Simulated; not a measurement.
# In2O3: energy over the lattice constants a and c

Method: DFT PBEsol, scalar-relativistic, plane waves, PAW.

### Step 1. The structure to begin with

The structure is trigonal, space group R-3c (No. 167). The conventional cell has a = 5.512 Å, b = 5.512 Å, c = 14.534 Å, α = 90.00°, β = 90.00°, γ = 120.00°. In (site symmetry 3) is surrounded by 6 O at 2.13 to 2.26 Å. Around O (site symmetry 2) lie 4 In at 2.13 to 2.26 Å.

As a file:

```xyz
10
Lattice="2.7560 1.5912 4.8445 -2.7560 1.5912 4.8445 0.0000 -3.1824 4.8445" Properties=species:S:1:pos:R:3 pbc="T T T"
In    0.0000    0.0000    5.1951
In    0.0000    0.0000    2.0717
In    0.0000    0.0000    9.3385
In    0.0000    0.0000   12.4619
O    -1.1253    1.5912    8.4779
O    -0.8153   -1.7702    8.4779
O     1.9407    0.1790    8.4779
O     1.1253   -1.5912    6.0557
O     0.8153    1.7702    6.0557
O    -1.9407   -0.1790    6.0557
```

It is the result of an earlier relaxation at this level (volume 12.75 Å³/atom; gap on the mesh: 1.12 eV).

### Step 2. Plan of the scan

The energy is mapped over the lattice constants a and c of the conventional cell.

The axes are (1) lattice constant a (and b): 7 values from 5.236 to 5.788 Å; (2) lattice constant c: 7 values from 13.807 to 15.260 Å.

Nothing else is relaxed (fractional coordinates fixed). Energies count from the relaxed crystal. Points are written as (first, second).

### Step 3. Grid point (5.236 Å, 13.807 Å)

Contents of input.yaml:

```yaml
crystal:
  lattice:
    - [2.6182, 1.5116184748, 4.6023]
    - [-2.6182, 1.5116184748, 4.6023]
    - [0.0, -3.0232369496, 4.6023]
  atoms:
    - { symbol: In, position: [0.3574536553, 0.3574536553, 0.3574536553] }
    - { symbol: In, position: [0.1425463447, 0.1425463447, 0.1425463447] }
    - { symbol: In, position: [0.6425463447, 0.6425463447, 0.6425463447] }
    - { symbol: In, position: [0.8574536553, 0.8574536553, 0.8574536553] }
    - { symbol: O, position: [0.5458387896, 0.9541612104, 0.25] }
    - { symbol: O, position: [0.25, 0.5458387896, 0.9541612104] }
    - { symbol: O, position: [0.9541612104, 0.25, 0.5458387896] }
    - { symbol: O, position: [0.4541612104, 0.0458387896, 0.75] }
    - { symbol: O, position: [0.75, 0.4541612104, 0.0458387896] }
    - { symbol: O, position: [0.0458387896, 0.75, 0.4541612104] }
basis:
  ecutwfc: 520.0
kpoints:
  mp_grid: { grid: [6, 6, 6] }
hamiltonian:
  xc: pbesol
scf:
  occupations: { method: gaussian, width: 0.05 }
output:
  forces: true
  stress: true
  eigenvalues: true
```

Command:

```console
$ dft run input.yaml --threads 2 --pin off --max-ram 4096MiB --backend cpu --events-out ev --progress --plain --runs-dir out
```

**Question.** How long does this run take on 2 threads of Intel Xeon Platinum 8375C at 2.90GHz (Ice Lake), shared host, and how much memory does it need?

About 4.8 s, with a peak of 0.63 GiB.
